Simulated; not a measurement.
# H5InO3Se: a spread of methods and bases

Aim: run H5InO3Se under a spread of inputs, and see what each costs and gives.

Computed with an electronic-structure code, Gaussian basis. Level: the settings change from run to run.

### Step 1. The molecule

The structure was relaxed beforehand with PBE0-D4 in a triple-zeta def2 set. In takes a core potential in def2 sets; no spin-orbit term is included.

SMILES `[OH][In-]([OH])([OH])[SeH2+]`, 10 atoms, charge 0, spin multiplicity 1.

Atoms are counted from 1 here; the program's logs count them from 0.

Bond lengths: O1–In2 1.995 Å, O1–H6 0.960 Å, In2–O3 2.000 Å, In2–O4 1.987 Å, In2–Se5 2.892 Å, O3–H7 0.960 Å, O4–H8 0.960 Å, Se5–H9 1.470 Å, Se5–H10 1.470 Å. Angles: In2–O1–H6 112.1°, O1–In2–O3 117.5°, O1–In2–O4 119.3°, O1–In2–Se5 93.4°, O3–In2–O4 119.8°, O3–In2–Se5 90.8°, O4–In2–Se5 103.7°, In2–O3–H7 111.7°, In2–O4–H8 111.6°, In2–Se5–H9 86.4°, In2–Se5–H10 86.0°, H9–Se5–H10 91.7°.

### Step 2. r2SCAN/def2-SVPD

Options: D4 dispersion.

Contents of in.yaml:

```yaml
crystal:
  periodic: [false, false, false]
  atoms:
    - {symbol: O, position_ang: [-1.539101, 1.326165, 0.277042]}
    - {symbol: In, position_ang: [-0.543456, -0.387090, 0.046632]}
    - {symbol: O, position_ang: [0.137057, -0.822568, -1.782691]}
    - {symbol: O, position_ang: [-0.776116, -1.836714, 1.386190]}
    - {symbol: Se, position_ang: [1.998400, 0.797396, 0.753101]}
    - {symbol: H, position_ang: [-2.180974, 1.278604, 0.989335]}
    - {symbol: H, position_ang: [-0.314029, -0.312685, -2.459801]}
    - {symbol: H, position_ang: [-0.547257, -2.694997, 1.021706]}
    - {symbol: H, position_ang: [1.385564, 2.089829, 0.415543]}
    - {symbol: H, position_ang: [2.379922, 0.562060, -0.647056]}
basis:
  gaussian: {orbitals: def2-SVPD}
hamiltonian: {xc: {name: r2SCAN}, dispersion: d4}
output: {forces: true}
```

The run is started by

```console
> dft run in.yaml --threads 4 --pin off --events-out ev --progress --plain --max-ram 11315MiB
```

Output, cut to the lines that bear on the results:

```text
Functional definition: r2SCAN
  name "r2SCAN"
  cite "Furness, Kaplan, Ning, Perdew & Sun, J. Phys. Chem. Lett. 11, 8208 (2020) doi:10.1021/acs.jpclett.0c02405"
  cite "Furness, Kaplan, Ning, Perdew & Sun, J. Phys. Chem. Lett. 11, 9248 (2020) doi:10.1021/acs.jpclett.0c03077"
  parent r2scan
[...]
1679 factors; their error is unknown
[...]
mean field -76733.95821753 eV, -2819.9209523492 hartree, gradient 2.3e-5 eV, S^2 0.000000; 0 other end points of the search recorded, 0 dependent functions left out
[...]
reference -76733.95824443 eV, -2819.9209533377 hartree; 42, 42 occupied and 140, 140 virtual orbitals, 1679 factors
Total energy: -76734.01286837 eV, -2819.9229607305 hartree
Atom 0 at    -1.539101     1.326165     0.277042 Å, force    -0.089724     0.458884    -0.110946 eV/Å
Atom 1 at    -0.543456    -0.387090     0.046632 Å, force     0.159045     0.052639     0.051957 eV/Å
Atom 2 at     0.137057    -0.822568    -1.782691 Å, force     0.293193    -0.224390    -0.297774 eV/Å
Atom 3 at    -0.776116    -1.836714     1.386190 Å, force    -0.114278    -0.174076     0.455409 eV/Å
Atom 4 at     1.998400     0.797396     0.753101 Å, force     0.037767    -0.047629     0.106984 eV/Å
Atom 5 at    -2.180974     1.278604     0.989335 Å, force    -0.215337     0.044158     0.204883 eV/Å
Atom 6 at    -0.314029    -0.312685    -2.459801 Å, force    -0.104671     0.124615    -0.248733 eV/Å
Atom 7 at    -0.547257    -2.694997     1.021706 Å, force     0.054882    -0.288334    -0.058897 eV/Å
Atom 8 at     1.385564     2.089829     0.415543 Å, force    -0.033128     0.060382    -0.028183 eV/Å
Atom 9 at     2.379922     0.562060    -0.647056 Å, force     0.012251    -0.006250    -0.074698 eV/Å
Dipole moment:     0.418607     0.278751    -0.023968 e Å
```

Run time: 6.5 s. Hardware: 4 threads of Arm Neoverse V1, shared host.

Largest force 0.501 eV/Å, dipole 2.42 D.

### Step 3. r2SCAN/def2-TZVPP

Changes to in.yaml since step 2:

```diff
@@ -14,4 +14,3 @@
 basis:
-  gaussian: {orbitals: def2-SVPD}
-hamiltonian: {xc: {name: r2SCAN}, dispersion: d4}
-output: {forces: true}
+  gaussian: {orbitals: def2-TZVPP}
+hamiltonian: {xc: {name: r2SCAN}}
```

Same command.

Output:

```text
Functional definition: r2SCAN
  name "r2SCAN"
  cite "Furness, Kaplan, Ning, Perdew & Sun, J. Phys. Chem. Lett. 11, 8208 (2020) doi:10.1021/acs.jpclett.0c02405"
  cite "Furness, Kaplan, Ning, Perdew & Sun, J. Phys. Chem. Lett. 11, 9248 (2020) doi:10.1021/acs.jpclett.0c03077"
  parent r2scan
  parameter k0 = 0.174
  parameter k1 = 0.065
  parameter a1 = 4.9479
  exchange = r2scan_x(k0 = k0, k1 = k1, a1 = a1)
  correlation = r2scan_c
1523 factors; their error is unknown
mean field evaluation 1: about -76728.8452 eV, gradient 1.1e2 eV
mean field evaluation 2: about -76484.4884 eV, gradient 2.7e2 eV
mean field evaluation 4: about -76747.7500 eV, gradient 2.8e1 eV
mean field evaluation 8: about -76749.2953 eV, gradient 7.1e-1 eV
mean field evaluation 16: about -76749.2639 eV, gradient 2.6e-3 eV
mean field -76749.26393514 eV, -2820.4834270968 hartree, gradient 4.2e-5 eV, S^2 0.000000; 0 other end points of the search recorded, 0 dependent functions left out
reference -76749.26396072 eV, -2820.4834280369 hartree; 42, 42 occupied and 219, 219 virtual orbitals, 1523 factors
Total energy: -76749.26396072 eV, -2820.4834280369 hartree
```

Run time: 6 s. Hardware: 4 threads of Arm Neoverse V1, shared host.

### Step 4. wB97X-V/x2c-TZVPPall

Options: charge +1, multiplicity 2, restricted open-shell orbitals, coordinates scaled by 0.92.

Contents of in.yaml:

```yaml
crystal:
  periodic: [false, false, false]
  atoms:
    - {symbol: O, position_ang: [-1.415973, 1.220072, 0.254878]}
    - {symbol: In, position_ang: [-0.499980, -0.356123, 0.042901]}
    - {symbol: O, position_ang: [0.126092, -0.756762, -1.640076]}
    - {symbol: O, position_ang: [-0.714027, -1.689777, 1.275295]}
    - {symbol: Se, position_ang: [1.838528, 0.733604, 0.692853]}
    - {symbol: H, position_ang: [-2.006496, 1.176315, 0.910188]}
    - {symbol: H, position_ang: [-0.288906, -0.287671, -2.263017]}
    - {symbol: H, position_ang: [-0.503476, -2.479397, 0.939970]}
    - {symbol: H, position_ang: [1.274719, 1.922643, 0.382299]}
    - {symbol: H, position_ang: [2.189529, 0.517096, -0.595292]}
basis:
  gaussian: {orbitals: x2c-TZVPPall}
total_charge: 1
magnetization: {spin_polarized: false, initial_magnetization: 1}
hamiltonian: {xc: {name: wB97X-V}}
output: {forces: true}
```

The command is unchanged.

Output, cut to the lines that bear on the results:

```text
Functional definition: wB97X-V
  name "wB97X-V"
  cite "Mardirossian & Head-Gordon, Phys. Chem. Chem. Phys. 16, 9904 (2014) doi:10.1039/C3CP54374A"
  cite "Becke, J. Chem. Phys. 107, 8554 (1997) doi:10.1063/1.475007"
  cite "Vydrov & Van Voorhis, J. Chem. Phys. 133, 244103 (2010) doi:10.1063/1.3521275"
[...]
      + integral(e_c_pw_opposite_spin*poly(b97_u_opposite, cos0, cos1)) + vv10(b, c)
1814 factors; their error is unknown
325 factors; integrals over basis functions are off by at most 4.6e-6 eV
[...]
mean field -232355.82132039 eV, -8538.9189370919 hartree, gradient 1.7e-5 eV, S^2 0.750000; 8 other end points of the search recorded, 0 dependent functions left out
[...]
reference -232355.82131833 eV, -8538.9189370161 hartree; 56, 55 occupied and 215, 216 virtual orbitals, 1814 factors
Total energy: -232355.82131833 eV, -8538.9189370161 hartree
Relativity: scalar
Atom 0 at    -1.415973     1.220072     0.254878 Å, force     1.626160     3.880413    -3.293888 eV/Å
Atom 1 at    -0.499980    -0.356123     0.042901 Å, force    -0.227002    -0.525386     0.578738 eV/Å
Atom 2 at     0.126092    -0.756762    -1.640076 Å, force     4.088854    -3.429771    -0.097939 eV/Å
Atom 3 at    -0.714027    -1.689777     1.275295 Å, force    -1.492405     1.625106     4.624804 eV/Å
Atom 4 at     1.838528     0.733604     0.692853 Å, force     1.155787    -2.049824     3.986355 eV/Å
Atom 5 at    -2.006496     1.176315     0.910188 Å, force    -3.836841     0.291900     4.077047 eV/Å
Atom 6 at    -0.288906    -0.287671    -2.263017 Å, force    -2.275794     2.802097    -4.369227 eV/Å
Atom 7 at    -0.503476    -2.479397     0.939970 Å, force     1.217273    -5.191617    -1.549172 eV/Å
Atom 8 at     1.274719     1.922643     0.382299 Å, force    -1.364406     3.168100    -0.688065 eV/Å
Atom 9 at     2.189529     0.517096    -0.595292 Å, force     1.108373    -0.571018    -3.268653 eV/Å
Dipole moment:     0.755345     0.476140    -0.064304 e Å
```

Run time: 2.9 min. Hardware: 4 threads of Arm Neoverse V1, shared host; peak memory 2.7 GiB.

Largest force 5.668 eV/Å.

### Step 5. B2PLYP/STO-3G

Set apart from the defaults: the search for lower states set to full.

Contents of in.yaml:

```yaml
crystal:
  periodic: [false, false, false]
  atoms:
    - {symbol: O, position_ang: [-1.539101, 1.326165, 0.277042]}
    - {symbol: In, position_ang: [-0.543456, -0.387090, 0.046632]}
    - {symbol: O, position_ang: [0.137057, -0.822568, -1.782691]}
    - {symbol: O, position_ang: [-0.776116, -1.836714, 1.386190]}
    - {symbol: Se, position_ang: [1.998400, 0.797396, 0.753101]}
    - {symbol: H, position_ang: [-2.180974, 1.278604, 0.989335]}
    - {symbol: H, position_ang: [-0.314029, -0.312685, -2.459801]}
    - {symbol: H, position_ang: [-0.547257, -2.694997, 1.021706]}
    - {symbol: H, position_ang: [1.385564, 2.089829, 0.415543]}
    - {symbol: H, position_ang: [2.379922, 0.562060, -0.647056]}
basis:
  gaussian: {orbitals: STO-3G}
hamiltonian: {xc: {name: B2PLYP}}
scf: {lower_state_search: full}
```

The command is unchanged.

Output, cut to the lines that bear on the results:

```text
Functional definition: B2PLYP
  name "B2PLYP"
  cite "Grimme, J. Chem. Phys. 124, 034108 (2006) doi:10.1063/1.2148954"
  cite "Becke, Phys. Rev. A 38, 3098 (1988) doi:10.1103/PhysRevA.38.3098"
  cite "Lee, Yang & Parr, Phys. Rev. B 37, 785 (1988) doi:10.1103/PhysRevB.37.785"
[...]
839 factors; integrals over basis functions are off by at most 5.4e-5 eV
[...]
mean field -225421.45316873 eV, -8284.0856078020 hartree, gradient 2.8e-6 eV, S^2 0.000000; 0 other end points of the search recorded, 0 dependent functions left out
30 core orbitals not correlated: weight in the atoms' cores, before any rotation towards them, 1.000 or more for the frozen orbitals, at most 0.000 for the correlated occupied ones
reference -225421.45331014 eV, -8284.0856129987 hartree; 26, 26 occupied and 9, 9 virtual orbitals, 839 factors
second order -6.29592905 eV of doubles, -0.00000000 eV of singles
Total energy: -225423.15321098 eV, -8284.1480832025 hartree
```

Wall time 1.4 s (4 threads of Arm Neoverse V1, shared host).

### Step 6. SVWN5/STO-3G

Changes to in.yaml since step 5:

```diff
@@ -15,3 +15,3 @@
   gaussian: {orbitals: STO-3G}
-hamiltonian: {xc: {name: B2PLYP}}
-scf: {lower_state_search: full}
+hamiltonian: {xc: {name: SVWN5}}
+output: {forces: true}
```

Same command.

Output, cut to the lines that bear on the results:

```text
Functional definition: SVWN5
  name "SVWN5"
  cite "Dirac, Proc. Camb. Phil. Soc. 26, 376 (1930) doi:10.1017/S0305004100016108"
  cite "Slater, Phys. Rev. 81, 385 (1951) doi:10.1103/PhysRev.81.385"
  cite "Vosko, Wilk & Nusair, Can. J. Phys. 58, 1200 (1980) doi:10.1139/p80-159"
[...]
839 factors; integrals over basis functions are off by at most 5.4e-5 eV
[...]
mean field -225155.74709019 eV, -8274.3210895177 hartree, gradient 2.7e-5 eV, S^2 0.000000; 0 other end points of the search recorded, 0 dependent functions left out
[...]
reference -225155.74711610 eV, -8274.3210904697 hartree; 56, 56 occupied and 9, 9 virtual orbitals, 839 factors
Total energy: -225155.74711610 eV, -8274.3210904697 hartree
Atom 0 at    -1.539101     1.326165     0.277042 Å, force     3.708156    -0.933122    -3.374876 eV/Å
Atom 1 at    -0.543456    -0.387090     0.046632 Å, force    -1.459903    -0.659479    -0.357471 eV/Å
Atom 2 at     0.137057    -0.822568    -1.782691 Å, force     1.746105    -1.928034     4.326069 eV/Å
Atom 3 at    -0.776116    -1.836714     1.386190 Å, force    -0.782082     5.048398     0.677850 eV/Å
Atom 4 at     1.998400     0.797396     0.753101 Å, force     0.101564    -0.046833     0.166686 eV/Å
Atom 5 at    -2.180974     1.278604     0.989335 Å, force    -2.333665    -0.726653     2.943058 eV/Å
Atom 6 at    -0.314029    -0.312685    -2.459801 Å, force    -2.077456     2.316200    -2.260579 eV/Å
Atom 7 at    -0.547257    -2.694997     1.021706 Å, force     1.088593    -3.183009    -1.930487 eV/Å
Atom 8 at     1.385564     2.089829     0.415543 Å, force    -0.000431     0.086144    -0.063368 eV/Å
Atom 9 at     2.379922     0.562060    -0.647056 Å, force     0.009119     0.026387    -0.126882 eV/Å
Dipole moment:     0.398764     0.370099    -0.157214 e Å
```

It took 1 s on 4 threads of Arm Neoverse V1, shared host.

Largest force 5.153 eV/Å, dipole 2.72 D.

### Step 7. B3LYP5/STO-3G

Changes to in.yaml since step 6:

```diff
@@ -15,3 +15,2 @@
   gaussian: {orbitals: STO-3G}
-hamiltonian: {xc: {name: SVWN5}}
-output: {forces: true}
+hamiltonian: {xc: {name: B3LYP5}}
```

The command is unchanged.

Output, cut to the lines that bear on the results:

```text
Functional definition: B3LYP5
  name "B3LYP5"
  cite "Stephens, Devlin, Chabalowski & Frisch, J. Phys. Chem. 98, 11623 (1994) doi:10.1021/j100096a001"
  cite "Becke, Phys. Rev. A 38, 3098 (1988) doi:10.1103/PhysRevA.38.3098"
  cite "Lee, Yang & Parr, Phys. Rev. B 37, 785 (1988) doi:10.1103/PhysRevB.37.785"
  cite "Vosko, Wilk & Nusair, Can. J. Phys. 58, 1200 (1980) doi:10.1139/p80-159"
[...]
839 factors; integrals over basis functions are off by at most 5.4e-5 eV
[...]
mean field -225440.23317340 eV, -8284.7757602439 hartree, gradient 1.1e-5 eV, S^2 0.000000; 0 other end points of the search recorded, 0 dependent functions left out
reference -225440.23339315 eV, -8284.7757683198 hartree; 56, 56 occupied and 9, 9 virtual orbitals, 839 factors
Total energy: -225440.23339315 eV, -8284.7757683198 hartree
```

Run time: 1.1 s. Hardware: 4 threads of Arm Neoverse V1, shared host.

### Step 8. wPBEh/def2-TZVPD

This run has the search for lower states set to off.

Changes to in.yaml since step 7:

```diff
@@ -14,3 +14,5 @@
 basis:
-  gaussian: {orbitals: STO-3G}
-hamiltonian: {xc: {name: B3LYP5}}
+  gaussian: {orbitals: def2-TZVPD}
+hamiltonian: {xc: {name: wPBEh}}
+scf: {lower_state_search: off}
+output: {forces: true}
```

The command is unchanged.

Output, cut to the lines that bear on the results:

```text
Functional definition: wPBEh
  name "wPBEh"
  cite "Heyd, Scuseria & Ernzerhof, J. Chem. Phys. 118, 8207 (2003) doi:10.1063/1.1564060"
  cite "Krukau, Vydrov, Izmaylov & Scuseria, J. Chem. Phys. 125, 224106 (2006) doi:10.1063/1.2404663"
  cite "Heyd & Scuseria, J. Chem. Phys. 120, 7274 (2004) doi:10.1063/1.1668634"
  cite "Ernzerhof & Perdew, J. Chem. Phys. 109, 3313 (1998) doi:10.1063/1.476928"
  cite "Perdew, Burke & Ernzerhof, Phys. Rev. Lett. 77, 3865 (1996) doi:10.1103/PhysRevLett.77.3865"
  parent pbe
[...]
1773 factors; their error is unknown
176 factors; integrals over basis functions are off by at most 2.9e-6 eV
[...]
mean field -76736.33823905 eV, -2820.0084165270 hartree, gradient 3.7e-6 eV, S^2 0.000000; 0 other end points of the search recorded, 0 dependent functions left out
[...]
Atom 1 at    -0.543456    -0.387090     0.046632 Å, force     0.038438     0.009853     0.017039 eV/Å
Atom 2 at     0.137057    -0.822568    -1.782691 Å, force     0.002002    -0.015103    -0.059286 eV/Å
Atom 3 at    -0.776116    -1.836714     1.386190 Å, force    -0.010023    -0.048502     0.034217 eV/Å
Atom 4 at     1.998400     0.797396     0.753101 Å, force     0.011818    -0.010735     0.029834 eV/Å
Atom 5 at    -2.180974     1.278604     0.989335 Å, force    -0.024255     0.027558     0.012911 eV/Å
Atom 6 at    -0.314029    -0.312685    -2.459801 Å, force     0.009304    -0.001679    -0.038848 eV/Å
Atom 7 at    -0.547257    -2.694997     1.021706 Å, force    -0.001481    -0.033091     0.019250 eV/Å
Atom 8 at     1.385564     2.089829     0.415543 Å, force     0.002200     0.023307    -0.005406 eV/Å
Atom 9 at     2.379922     0.562060    -0.647056 Å, force     0.015100     0.003109    -0.018525 eV/Å
Dipole moment:     0.416594     0.272964    -0.018179 e Å
Checks for a lower state left out: stability, starts, cluster_reference, orbital_swaps, neighbouring_geometries, increment
```

Run time: 8.5 s. Hardware: 4 threads of Arm Neoverse V1, shared host; peak memory 1.1 GiB.

Largest force 0.063 eV/Å, dipole 2.39 D.

### Step 9. PBE0/ANO-RCC-VTZP

Changes to in.yaml since step 8:

```diff
@@ -14,5 +14,4 @@
 basis:
-  gaussian: {orbitals: def2-TZVPD}
-hamiltonian: {xc: {name: wPBEh}}
-scf: {lower_state_search: off}
+  gaussian: {orbitals: ANO-RCC-VTZP}
+hamiltonian: {xc: {name: PBE0}}
 output: {forces: true}
```

The command is unchanged.

Output, cut to the lines that bear on the results:

```text
Functional definition: PBE0
  name "PBE0"
  cite "Adamo & Barone, J. Chem. Phys. 110, 6158 (1999) doi:10.1063/1.478522"
  cite "Perdew, Burke & Ernzerhof, Phys. Rev. Lett. 77, 3865 (1996) doi:10.1103/PhysRevLett.77.3865"
  parent pbe
[...]
2166 factors; their error is unknown
[...]
mean field -232357.09234396 eV, -8538.9656463466 hartree, gradient 5.1e-5 eV, S^2 0.000000; 0 other end points of the search recorded, 0 dependent functions left out
[...]
reference -232357.09240866 eV, -8538.9656487242 hartree; 56, 56 occupied and 215, 215 virtual orbitals, 2166 factors
Total energy: -232357.09240866 eV, -8538.9656487242 hartree
Relativity: scalar
Atom 0 at    -1.539101     1.326165     0.277042 Å, force    -0.078301    -0.013421     0.083421 eV/Å
Atom 1 at    -0.543456    -0.387090     0.046632 Å, force     0.019254     0.008979    -0.002922 eV/Å
Atom 2 at     0.137057    -0.822568    -1.782691 Å, force    -0.065589     0.055596    -0.073981 eV/Å
Atom 3 at    -0.776116    -1.836714     1.386190 Å, force     0.026537    -0.094463    -0.044166 eV/Å
Atom 4 at     1.998400     0.797396     0.753101 Å, force     0.019331     0.034155    -0.029313 eV/Å
Atom 5 at    -2.180974     1.278604     0.989335 Å, force     0.039699     0.036663    -0.064397 eV/Å
Atom 6 at    -0.314029    -0.312685    -2.459801 Å, force     0.056075    -0.059281     0.028477 eV/Å
Atom 7 at    -0.547257    -2.694997     1.021706 Å, force    -0.027415     0.054802     0.059860 eV/Å
Atom 8 at     1.385564     2.089829     0.415543 Å, force     0.031142    -0.051337    -0.007317 eV/Å
Atom 9 at     2.379922     0.562060    -0.647056 Å, force    -0.020732     0.028308     0.050337 eV/Å
Dipole moment:     0.430955     0.273954    -0.005868 e Å
```

It took 22 s on 4 threads of Arm Neoverse V1, shared host; peak memory 1.6 GiB.

Largest force 0.115 eV/Å, dipole 2.45 D.

### Step 10. The runs in one table

| level | charge | multiplicity | geometry | functions | energy (eV) | time |
| --- | --- | --- | --- | --- | --- | --- |
| r2SCAN/def2-SVPD | 0 | 1 | relaxed | 182 | -76734.013 | 6.5 s |
| r2SCAN/def2-TZVPP | 0 | 1 | relaxed | 261 | -76749.264 | 6 s |
| wB97X-V/x2c-TZVPPall | 1 | 2 | scaled | 271 | -232355.821 | 2.9 min |
| B2PLYP/STO-3G | 0 | 1 | relaxed | 65 | -225423.153 | 1.4 s |
| SVWN5/STO-3G | 0 | 1 | relaxed | 65 | -225155.747 | 1 s |
| B3LYP5/STO-3G | 0 | 1 | relaxed | 65 | -225440.233 | 1.1 s |
| wPBEh/def2-TZVPD | 0 | 1 | relaxed | 278 | -76736.338 | 8.5 s |
| PBE0/ANO-RCC-VTZP | 0 | 1 | relaxed | 271 | -232357.092 | 22 s |

### Step 11. Summary of results

```
                                         quantity                          value
                                             runs                              8
                                         quickest              SVWN5/STO-3G, 1 s
                                          slowest  wB97X-V/x2c-TZVPPall, 2.9 min
spread of total energies, same state and geometry                    155623.1 eV
                  dipole, same state and geometry                 2.39 to 2.72 D
```

In words: Run time spans a factor of 175, from SVWN5/STO-3G to wB97X-V/x2c-TZVPPall. The jobs differ in tasks and options as well as level. The totals spread over 155623 eV; they can't be compared across methods or bases. Some of these runs are scalar-relativistic and others not, which shifts the totals of all-electron atoms past neon by several eV an atom and more; core potentials, where a basis has them, take the core out of the total altogether. At the PBE0-D4/def2-TZVP geometry and in the same state, the sound runs without point charges leave forces up to 5.15 eV/Å (SVWN5/STO-3G). At that geometry and state the dipole changes by 14 % between the lowest and highest value.
